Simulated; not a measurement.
# C₂H₁₀GeN₂: single points with varied inputs

How do the results and run time of C₂H₁₀GeN₂ respond when the settings are drawn wide?

The runs use an electronic-structure code, Gaussian basis; the settings change from run to run.

## 1. The geometry

The geometry comes from an earlier relaxation with PBE0-D4 in a triple-zeta def2 set; it is a stationary point, not always the lowest conformer.

SMILES `C[NH][GeH2][NH]C`, 15 atoms, charge 0, spin multiplicity 1.

Atoms are counted from 1 here; the program's logs count them from 0.

Bond lengths: C1–N2 1.448 Å, C1–H6 1.093 Å, C1–H7 1.094 Å, C1–H8 1.098 Å, N2–Ge3 1.827 Å, N2–H9 1.008 Å, Ge3–N4 1.839 Å, Ge3–H10 1.538 Å, Ge3–H11 1.547 Å, N4–C5 1.447 Å, N4–H12 1.009 Å, C5–H13 1.100 Å, C5–H14 1.094 Å, C5–H15 1.094 Å. Angles: N2–C1–H6 109.6°, N2–C1–H7 110.3°, N2–C1–H8 114.5°, H6–C1–H7 107.0°, H6–C1–H8 107.0°, H7–C1–H8 108.2°, C1–N2–Ge3 120.1°, C1–N2–H9 113.0°, Ge3–N2–H9 114.5°, N2–Ge3–N4 110.2°, N2–Ge3–H10 110.1°, N2–Ge3–H11 104.9°, N4–Ge3–H10 105.0°, N4–Ge3–H11 113.9°, H10–Ge3–H11 112.9°, Ge3–N4–C5 119.4°, Ge3–N4–H12 114.6°, C5–N4–H12 112.7° and more.

## 2. RPBE/aug-pcseg-2

Options: D4 dispersion.

in.yaml reads:

```yaml
crystal:
  periodic: [false, false, false]
  atoms:
    - {symbol: C, position_ang: [-1.670622, 1.121202, 0.781048]}
    - {symbol: N, position_ang: [-0.251799, 1.193921, 1.063471]}
    - {symbol: Ge, position_ang: [0.766883, -0.322617, 1.037159]}
    - {symbol: N, position_ang: [0.410853, -1.300418, -0.478530]}
    - {symbol: C, position_ang: [0.820221, -0.786335, -1.767835]}
    - {symbol: H, position_ang: [-2.121598, 0.320932, 1.374097]}
    - {symbol: H, position_ang: [-2.164590, 2.052776, 1.073167]}
    - {symbol: H, position_ang: [-1.915153, 0.918554, -0.270325]}
    - {symbol: H, position_ang: [0.190354, 2.001687, 0.652620]}
    - {symbol: H, position_ang: [0.374231, -1.242935, 2.205172]}
    - {symbol: H, position_ang: [2.227303, 0.178061, 1.130934]}
    - {symbol: H, position_ang: [0.572122, -2.292461, -0.385610]}
    - {symbol: H, position_ang: [1.901497, -0.845013, -1.962542]}
    - {symbol: H, position_ang: [0.305708, -1.314482, -2.576612]}
    - {symbol: H, position_ang: [0.532790, 0.266329, -1.846814]}
basis:
  gaussian: {orbitals: aug-pcseg-2}
hamiltonian: {xc: {name: RPBE}, dispersion: d4}
```

Command:

```bash
$ dft run in.yaml --threads 4 --pin off --events-out ev --progress --plain --max-ram 11315MiB
```

Log:

```text
Functional definition: RPBE
  name "RPBE"
  cite "Hammer, Hansen & Nørskov, Phys. Rev. B 59, 7413 (1999) doi:10.1103/PhysRevB.59.7413"
  cite "Perdew, Burke & Ernzerhof, Phys. Rev. Lett. 77, 3865 (1996) doi:10.1103/PhysRevLett.77.3865"
  parameter kappa = 0.804
  parameter beta = 0.06672455060314922
  exchange = rpbe_x(kappa = kappa, mu = beta*pi^2/3)
  correlation = pbe_c(beta = beta)
1823 factors; their error is unknown
mean field evaluation 1: about -61712.3461 eV, gradient 1.1e2 eV
mean field evaluation 2: about -61556.1659 eV, gradient 2.3e2 eV
mean field evaluation 4: about -61735.2352 eV, gradient 2.2e1 eV
mean field evaluation 8: about -61736.2061 eV, gradient 9.9e-2 eV
mean field evaluation 16: about -61736.1254 eV, gradient 1.7e-4 eV
mean field -61736.12536530 eV, -2268.7607609260 hartree, gradient 3.4e-5 eV, S^2 0.000000; 0 other end points of the search recorded, 0 dependent functions left out
reference -61736.12544939 eV, -2268.7607640163 hartree; 34, 34 occupied and 439, 439 virtual orbitals, 1823 factors
Total energy: -61737.21791698 eV, -2268.8009114597 hartree
```

It took 16 s on 4 threads of AMD EPYC, shared host; peak memory 1.1 GiB.

## 3. PBE0/def2-TZVPD

in.yaml, as its differences from that of step 2:

```diff
@@ -19,3 +19,3 @@
 basis:
-  gaussian: {orbitals: aug-pcseg-2}
-hamiltonian: {xc: {name: RPBE}, dispersion: d4}
+  gaussian: {orbitals: def2-TZVPD}
+hamiltonian: {xc: {name: PBE0}}
```

Same command.

Log:

```text
Functional definition: PBE0
  name "PBE0"
  cite "Adamo & Barone, J. Chem. Phys. 110, 6158 (1999) doi:10.1063/1.478522"
  cite "Perdew, Burke & Ernzerhof, Phys. Rev. Lett. 77, 3865 (1996) doi:10.1103/PhysRevLett.77.3865"
  parent pbe
  parameter a = 0.25
  parameter kappa = 0.804
  parameter beta = 0.06672455060314922
  exchange = (1 - a)*pbe_x(kappa = kappa, mu = beta*pi^2/3) + a*exact_x
  correlation = pbe_c(beta = beta)
1642 factors; their error is unknown
mean field evaluation 1: about -61710.3034 eV, gradient 8.3e1 eV
mean field evaluation 2: about -61686.8034 eV, gradient 1.3e2 eV
mean field evaluation 4: about -61723.8634 eV, gradient 6.6e0 eV
mean field evaluation 8: about -61723.9497 eV, gradient 1.7e-1 eV
mean field evaluation 16: about -61724.1632 eV, gradient 2.5e-4 eV
mean field -61724.16316632 eV, -2268.3211582219 hartree, gradient 8.0e-5 eV, S^2 0.000000; 0 other end points of the search recorded, 0 dependent functions left out
reference -61724.16320837 eV, -2268.3211597671 hartree; 34, 34 occupied and 258, 258 virtual orbitals, 1642 factors
Total energy: -61724.16320837 eV, -2268.3211597671 hartree
```

Wall time 11 s (4 threads of AMD EPYC, shared host); peak memory 0.75 GiB.

## 4. wB97M-V/aug-pcseg-2

Options: density fitting with cc-pVTZ-jkfit, relativity set to none.

in.yaml, as its differences from that of step 3:

```diff
@@ -19,3 +19,3 @@
 basis:
-  gaussian: {orbitals: def2-TZVPD}
-hamiltonian: {xc: {name: PBE0}}
+  gaussian: {orbitals: aug-pcseg-2, fitting: {mean_field: cc-pVTZ-jkfit}}
+hamiltonian: {xc: {name: wB97M-V}, pseudopotentials: {relativity: none}}
```

Launched as before.

Log:

```text
Functional definition: wB97M-V
  name "wB97M-V"
  cite "Mardirossian & Head-Gordon, J. Chem. Phys. 144, 214110 (2016) doi:10.1063/1.4952647"
  cite "Becke, J. Chem. Phys. 107, 8554 (1997) doi:10.1063/1.475007"
  cite "Vydrov & Van Voorhis, J. Chem. Phys. 133, 244103 (2010) doi:10.1063/1.3521275"
  # Of w^i u^j: cxij and so on, Table III.
  parameter omega = 0.3/bohr
  parameter cx = 0.15
  parameter cx01 = 1.007
  parameter cx10 = 0.259
  parameter css00 = 0.443
  parameter css04 = -1.437
  parameter css10 = -4.535
  parameter css20 = -3.390
  parameter css43 = 4.278
  parameter cos00 = 1.000
  parameter cos10 = 1.358
  parameter cos20 = 2.924
  parameter cos21 = -8.812
  parameter cos60 = -1.390
  parameter cos61 = 9.142
  parameter b = 6.0
  parameter c = 0.01
  gx(w, u) = 1 - cx + cx01*u + cx10*w
  gss(w, u) = css00 + css04*u^4 + css10*w + css20*w^2 + css43*w^4*u^3
  gos(w, u) = cos00 + cos10*w + (cos20 + cos21*u)*w^2 + (cos60 + cos61*u)*w^6
  exchange = spin_sum(e_x_unif_sr(omega)*gx(b97_w, b97_u_x)) + cx*exact_x_sr(omega) + exact_x_lr(omega)
  correlation = spin_sum(e_c_pw_mod_same_spin*gss(b97_w, b97_u_same))
      + integral(e_c_pw_mod_opposite_spin*gos(b97_w_opposite, b97_u_opposite)) + vv10(b, c)
823 factors; integrals over basis functions are off by at most 8.1e-1 eV
823 factors; integrals over basis functions are off by at most 7.5e-3 eV
mean field evaluation 1: about -61721.9549 eV, gradient 7.2e1 eV
mean field evaluation 2: about -61721.2525 eV, gradient 7.4e1 eV
mean field evaluation 4: about -61732.4090 eV, gradient 2.5e0 eV
mean field evaluation 8: about -61732.4263 eV, gradient 1.2e-1 eV
mean field evaluation 16: about -61732.4264 eV, gradient 1.1e-4 eV
mean field -61732.42635496 eV, -2268.6248248033 hartree, gradient 2.7e-5 eV, S^2 0.000000; 0 other end points of the search recorded, 0 dependent functions left out
reference -61732.42644890 eV, -2268.6248282557 hartree; 34, 34 occupied and 439, 439 virtual orbitals, 823 factors
Total energy: -61732.42644890 eV, -2268.6248282557 hartree
```

Run time: 64 s. Hardware: 4 threads of AMD EPYC, shared host; peak memory 2.7 GiB.

## 5. wB97M-V/ANO-RCC-VTZP

Set apart from the defaults: a point charge of -1.00 e beside it.

in.yaml, as its differences from that of step 4:

```diff
@@ -19,3 +19,4 @@
 basis:
-  gaussian: {orbitals: aug-pcseg-2, fitting: {mean_field: cc-pVTZ-jkfit}}
-hamiltonian: {xc: {name: wB97M-V}, pseudopotentials: {relativity: none}}
+  gaussian: {orbitals: ANO-RCC-VTZP, point_charges: [{charge: -1.00, position_ang: [6.426, -0.662, -0.831]}]}
+hamiltonian: {xc: {name: wB97M-V}}
+output: {forces: true}
```

Same command.

Log:

```text
Functional definition: wB97M-V
  name "wB97M-V"
  cite "Mardirossian & Head-Gordon, J. Chem. Phys. 144, 214110 (2016) doi:10.1063/1.4952647"
  cite "Becke, J. Chem. Phys. 107, 8554 (1997) doi:10.1063/1.475007"
  cite "Vydrov & Van Voorhis, J. Chem. Phys. 133, 244103 (2010) doi:10.1063/1.3521275"
  # Of w^i u^j: cxij and so on, Table III.
  parameter omega = 0.3/bohr
  parameter cx = 0.15
  parameter cx01 = 1.007
  parameter cx10 = 0.259
  parameter css00 = 0.443
  parameter css04 = -1.437
  parameter css10 = -4.535
  parameter css20 = -3.390
  parameter css43 = 4.278
  parameter cos00 = 1.000
  parameter cos10 = 1.358
  parameter cos20 = 2.924
  parameter cos21 = -8.812
  parameter cos60 = -1.390
  parameter cos61 = 9.142
  parameter b = 6.0
  parameter c = 0.01
  gx(w, u) = 1 - cx + cx01*u + cx10*w
  gss(w, u) = css00 + css04*u^4 + css10*w + css20*w^2 + css43*w^4*u^3
  gos(w, u) = cos00 + cos10*w + (cos20 + cos21*u)*w^2 + (cos60 + cos61*u)*w^6
  exchange = spin_sum(e_x_unif_sr(omega)*gx(b97_w, b97_u_x)) + cx*exact_x_sr(omega) + exact_x_lr(omega)
  correlation = spin_sum(e_c_pw_mod_same_spin*gss(b97_w, b97_u_same))
      + integral(e_c_pw_mod_opposite_spin*gos(b97_w_opposite, b97_u_opposite)) + vv10(b, c)
1957 factors; their error is unknown
549 factors; integrals over basis functions are off by at most 9.4e-6 eV
mean field evaluation 1: about -62317.1313 eV, gradient 6.7e1 eV
mean field evaluation 2: about -62316.8502 eV, gradient 7.1e1 eV
mean field evaluation 4: about -62326.0739 eV, gradient 2.8e0 eV
mean field evaluation 8: about -62326.0904 eV, gradient 4.9e-2 eV
mean field evaluation 16: about -62326.1876 eV, gradient 1.8e-4 eV
mean field -62326.18763193 eV, -2290.4451492661 hartree, gradient 5.8e-5 eV, S^2 0.000000; 0 other end points of the search recorded, 0 dependent functions left out
the calculation of the forces begins
reference -62326.18774537 eV, -2290.4451534349 hartree; 34, 34 occupied and 269, 269 virtual orbitals, 1957 factors
Total energy: -62326.18774537 eV, -2290.4451534349 hartree
Relativity: scalar
Atom 0 at    -1.670622     1.121202     0.781048 Å, force    -0.205732     0.010789    -0.055653 eV/Å
Atom 1 at    -0.251799     1.193921     1.063471 Å, force    -0.011230     0.097706     0.078769 eV/Å
Atom 2 at     0.766883    -0.322617     1.037159 Å, force     0.700937    -0.151959     0.065634 eV/Å
Atom 3 at     0.410853    -1.300418    -0.478530 Å, force    -0.324771    -0.123332     0.316701 eV/Å
Atom 4 at     0.820221    -0.786335    -1.767835 Å, force     0.310643     0.150117    -0.380512 eV/Å
Atom 5 at    -2.121598     0.320932     1.374097 Å, force     0.037378     0.049536    -0.042974 eV/Å
Atom 6 at    -2.164590     2.052776     1.073167 Å, force     0.009222    -0.066625    -0.031596 eV/Å
Atom 7 at    -1.915153     0.918554    -0.270325 Å, force     0.018914     0.007088     0.074885 eV/Å
Atom 8 at     0.190354     2.001687     0.652620 Å, force     0.008637    -0.069551    -0.009232 eV/Å
Atom 9 at     0.374231    -1.242935     2.205172 Å, force    -0.027348     0.157460    -0.176685 eV/Å
Atom 10 at     2.227303     0.178061     1.130934 Å, force    -0.396112    -0.120417    -0.016663 eV/Å
Atom 11 at     0.572122    -2.292461    -0.385610 Å, force     0.071653     0.079660     0.021475 eV/Å
Atom 12 at     1.901497    -0.845013    -1.962542 Å, force    -0.175969     0.012069     0.081790 eV/Å
Atom 13 at     0.305708    -1.314482    -2.576612 Å, force     0.011801     0.041072     0.070831 eV/Å
Atom 14 at     0.532790     0.266329    -1.846814 Å, force     0.012758    -0.069885     0.008676 eV/Å
Dipole moment:     0.346727    -0.053730    -0.233578 e Å
```

Run time: 83 s. Hardware: 4 threads of AMD EPYC, shared host; peak memory 2 GiB.

Largest force 0.720 eV/Å, dipole 2.02 D.

## 6. PBE-QIDH/def2-mTZVP

This run has coordinates scaled by 0.96, a grid of angular degree 23.

in.yaml reads:

```yaml
crystal:
  periodic: [false, false, false]
  atoms:
    - {symbol: C, position_ang: [-1.603798, 1.076354, 0.749806]}
    - {symbol: N, position_ang: [-0.241727, 1.146164, 1.020932]}
    - {symbol: Ge, position_ang: [0.736208, -0.309713, 0.995673]}
    - {symbol: N, position_ang: [0.394419, -1.248401, -0.459388]}
    - {symbol: C, position_ang: [0.787412, -0.754881, -1.697122]}
    - {symbol: H, position_ang: [-2.036734, 0.308095, 1.319133]}
    - {symbol: H, position_ang: [-2.078006, 1.970665, 1.030241]}
    - {symbol: H, position_ang: [-1.838547, 0.881812, -0.259512]}
    - {symbol: H, position_ang: [0.182740, 1.921620, 0.626515]}
    - {symbol: H, position_ang: [0.359262, -1.193218, 2.116965]}
    - {symbol: H, position_ang: [2.138211, 0.170938, 1.085697]}
    - {symbol: H, position_ang: [0.549237, -2.200763, -0.370186]}
    - {symbol: H, position_ang: [1.825437, -0.811212, -1.884040]}
    - {symbol: H, position_ang: [0.293480, -1.261903, -2.473548]}
    - {symbol: H, position_ang: [0.511478, 0.255675, -1.772941]}
basis:
  gaussian: {orbitals: def2-mTZVP, final_grid: {core_spheres: 8, valence_spheres: 7, degree: 23}}
hamiltonian: {xc: {name: PBE-QIDH}}
```

The command is unchanged.

Log:

```text
Functional definition: PBE-QIDH
  name "PBE-QIDH"
  cite "Brémond, Sancho-García, Pérez-Jiménez & Adamo, J. Chem. Phys. 141, 031101 (2014) doi:10.1063/1.4890314"
  cite "Perdew, Burke & Ernzerhof, Phys. Rev. Lett. 77, 3865 (1996) doi:10.1103/PhysRevLett.77.3865"
  parameter a = 3^(-1/3)
  parameter c = 1/3
  exchange = (1 - a)*pbe_x + a*exact_x
  correlation = (1 - c)*pbe_c + c*(mp2_os + mp2_ss)
1364 factors; integrals over basis functions are off by at most 1.1e-3 eV
mean field evaluation 1: about -61695.6356 eV, gradient 6.0e1 eV
mean field evaluation 2: about -61695.6338 eV, gradient 5.9e1 eV
mean field evaluation 4: about -61702.6242 eV, gradient 4.5e0 eV
mean field evaluation 8: about -61702.6640 eV, gradient 2.4e-1 eV
mean field evaluation 16: about -61702.6642 eV, gradient 1.6e-4 eV
mean field -61702.66418337 eV, -2267.5310851710 hartree, gradient 8.0e-6 eV, S^2 0.000000; 0 other end points of the search recorded, 0 dependent functions left out
13 core orbitals not correlated: weight in the atoms' cores, before any rotation towards them, 1.000 or more for the frozen orbitals, at most 0.000 for the correlated occupied ones
reference -61702.66419456 eV, -2267.5310855820 hartree; 21, 21 occupied and 108, 108 virtual orbitals, 1364 factors
second order -25.35390187 eV of doubles, -0.00000000 eV of singles
Total energy: -61711.11549518 eV, -2267.8416651515 hartree
```

It took 4.8 s on 4 threads of AMD EPYC, shared host; peak memory 0.34 GiB.

## 7. RPA/def2-TZVPP

Set apart from the defaults: a point charge of 1.00 e beside it.

in.yaml reads:

```yaml
crystal:
  periodic: [false, false, false]
  atoms:
    - {symbol: C, position_ang: [-1.670622, 1.121202, 0.781048]}
    - {symbol: N, position_ang: [-0.251799, 1.193921, 1.063471]}
    - {symbol: Ge, position_ang: [0.766883, -0.322617, 1.037159]}
    - {symbol: N, position_ang: [0.410853, -1.300418, -0.478530]}
    - {symbol: C, position_ang: [0.820221, -0.786335, -1.767835]}
    - {symbol: H, position_ang: [-2.121598, 0.320932, 1.374097]}
    - {symbol: H, position_ang: [-2.164590, 2.052776, 1.073167]}
    - {symbol: H, position_ang: [-1.915153, 0.918554, -0.270325]}
    - {symbol: H, position_ang: [0.190354, 2.001687, 0.652620]}
    - {symbol: H, position_ang: [0.374231, -1.242935, 2.205172]}
    - {symbol: H, position_ang: [2.227303, 0.178061, 1.130934]}
    - {symbol: H, position_ang: [0.572122, -2.292461, -0.385610]}
    - {symbol: H, position_ang: [1.901497, -0.845013, -1.962542]}
    - {symbol: H, position_ang: [0.305708, -1.314482, -2.576612]}
    - {symbol: H, position_ang: [0.532790, 0.266329, -1.846814]}
basis:
  gaussian: {orbitals: def2-TZVPP, point_charges: [{charge: 1.00, position_ang: [5.927, -0.317, 0.246]}]}
hamiltonian: {xc: {name: HF}}
correlation: {method: rpa}
```

Same command.

Log:

```text
Functional definition: HF
  name "HF"
  cite "Fock, Z. Phys. 61, 126 (1930) doi:10.1007/BF01340294"
  parent pbe
  exchange = exact_x
  correlation = 0
1840 factors; integrals over basis functions are off by at most 1.2e-3 eV
mean field evaluation 1: about -61653.3919 eV, gradient 4.5e1 eV
mean field evaluation 2: about -61653.6174 eV, gradient 4.6e1 eV
mean field evaluation 4: about -61658.3515 eV, gradient 4.8e0 eV
mean field evaluation 8: about -61658.4231 eV, gradient 2.9e-1 eV
mean field -61658.42341065 eV, -2265.9052667610 hartree, gradient 2.6e-6 eV, S^2 0.000000; 0 other end points of the search recorded, 0 dependent functions left out
13 core orbitals not correlated: weight in the atoms' cores, before any rotation towards them, 1.000 or more for the frozen orbitals, at most 0.000 for the correlated occupied ones
reference -61658.42341065 eV, -2265.9052667610 hartree; 21, 21 occupied and 278, 278 virtual orbitals, 1840 factors
Total energy: -61692.30847669 eV, -2267.1505199699 hartree
```

It took 19 s on 4 threads of AMD EPYC, shared host; peak memory 0.98 GiB.

## 8. rPW86-PBE/x2c-TZVPPall

This run has charge +1, multiplicity 2, density fitting with def2-universal-jkfit, D4 dispersion, high accuracy, the search for lower states set to full.

in.yaml, as its differences from that of step 7:

```diff
@@ -19,4 +19,8 @@
 basis:
-  gaussian: {orbitals: def2-TZVPP, point_charges: [{charge: 1.00, position_ang: [5.927, -0.317, 0.246]}]}
-hamiltonian: {xc: {name: HF}}
-correlation: {method: rpa}
+  gaussian: {orbitals: x2c-TZVPPall, fitting: {mean_field: def2-universal-jkfit}}
+total_charge: 1
+magnetization: {spin_polarized: true, initial_magnetization: 1}
+hamiltonian: {xc: {name: rPW86-PBE}, dispersion: d4}
+accuracy: high
+scf: {lower_state_search: full}
+output: {forces: true}
```

Same command.

Log:

```text
Functional definition: rPW86-PBE
  name "rPW86-PBE"
  cite "Murray, Lee & Langreth, J. Chem. Theory Comput. 5, 2754 (2009) doi:10.1021/ct900365q"
  cite "Perdew, Burke & Ernzerhof, Phys. Rev. Lett. 77, 3865 (1996) doi:10.1103/PhysRevLett.77.3865"
  parent pbe
  exchange = rpw86_x
  correlation = pbe_c
750 factors; integrals over basis functions are off by at most 1.1e0 eV
mean field evaluation 1: about -62317.6684 eV, gradient 1.0e2 eV
mean field evaluation 2: about -62317.6668 eV, gradient 1.0e2 eV
mean field evaluation 4: about -62355.5633 eV, gradient 2.5e1 eV
mean field evaluation 8: about -62358.8781 eV, gradient 1.9e1 eV
mean field evaluation 16: about -62361.1637 eV, gradient 1.2e-1 eV
mean field evaluation 32: about -62320.2556 eV, gradient 7.3e1 eV
mean field evaluation 64: about -62360.5672 eV, gradient 2.9e0 eV
mean field evaluation 96: about -62359.1215 eV, gradient 1.7e1 eV
mean field -62361.16381781 eV, -2291.7305003896 hartree, gradient 2.7e-8 eV, S^2 0.753614; 6 other end points of the search recorded, 0 dependent functions left out
the calculation of the forces begins
reference -62361.16383452 eV, -2291.7305010034 hartree; 34, 33 occupied and 278, 279 virtual orbitals, 750 factors
Total energy: -62361.46858755 eV, -2291.7417004707 hartree
Relativity: scalar
Atom 0 at    -1.670622     1.121202     0.781048 Å, force    -0.513113    -0.013853     0.491236 eV/Å
Atom 1 at    -0.251799     1.193921     1.063471 Å, force    -1.055310     0.471413    -0.611290 eV/Å
Atom 2 at     0.766883    -0.322617     1.037159 Å, force     1.242456    -1.036725     1.817067 eV/Å
Atom 3 at     0.410853    -1.300418    -0.478530 Å, force     1.249605     0.105464    -0.694632 eV/Å
Atom 4 at     0.820221    -0.786335    -1.767835 Å, force    -0.870810     0.411050    -0.602345 eV/Å
Atom 5 at    -2.121598     0.320932     1.374097 Å, force     0.025026    -0.135998    -0.004796 eV/Å
Atom 6 at    -2.164590     2.052776     1.073167 Å, force     0.066809     0.165031    -0.116160 eV/Å
Atom 7 at    -1.915153     0.918554    -0.270325 Å, force     0.067818     0.146645    -0.141661 eV/Å
Atom 8 at     0.190354     2.001687     0.652620 Å, force     0.203010     0.607325     0.039168 eV/Å
Atom 9 at     0.374231    -1.242935     2.205172 Å, force    -0.088152     0.137117    -0.092834 eV/Å
Atom 10 at     2.227303     0.178061     1.130934 Å, force    -0.122678    -0.053583    -0.318009 eV/Å
Atom 11 at     0.572122    -2.292461    -0.385610 Å, force    -0.497537    -0.550603     0.111347 eV/Å
Atom 12 at     1.901497    -0.845013    -1.962542 Å, force     0.142207    -0.203626     0.215190 eV/Å
Atom 13 at     0.305708    -1.314482    -2.576612 Å, force     0.065388    -0.101845    -0.055514 eV/Å
Atom 14 at     0.532790     0.266329    -1.846814 Å, force     0.085282     0.052188    -0.036767 eV/Å
Dipole moment:    -0.072078     0.053156    -0.429336 e Å
```

Run time: 3.2 min. Hardware: 4 threads of AMD EPYC, shared host; peak memory 1.3 GiB.

Largest force 2.433 eV/Å, ⟨S²⟩ 0.754.

(Continued in part 2 of 2.)
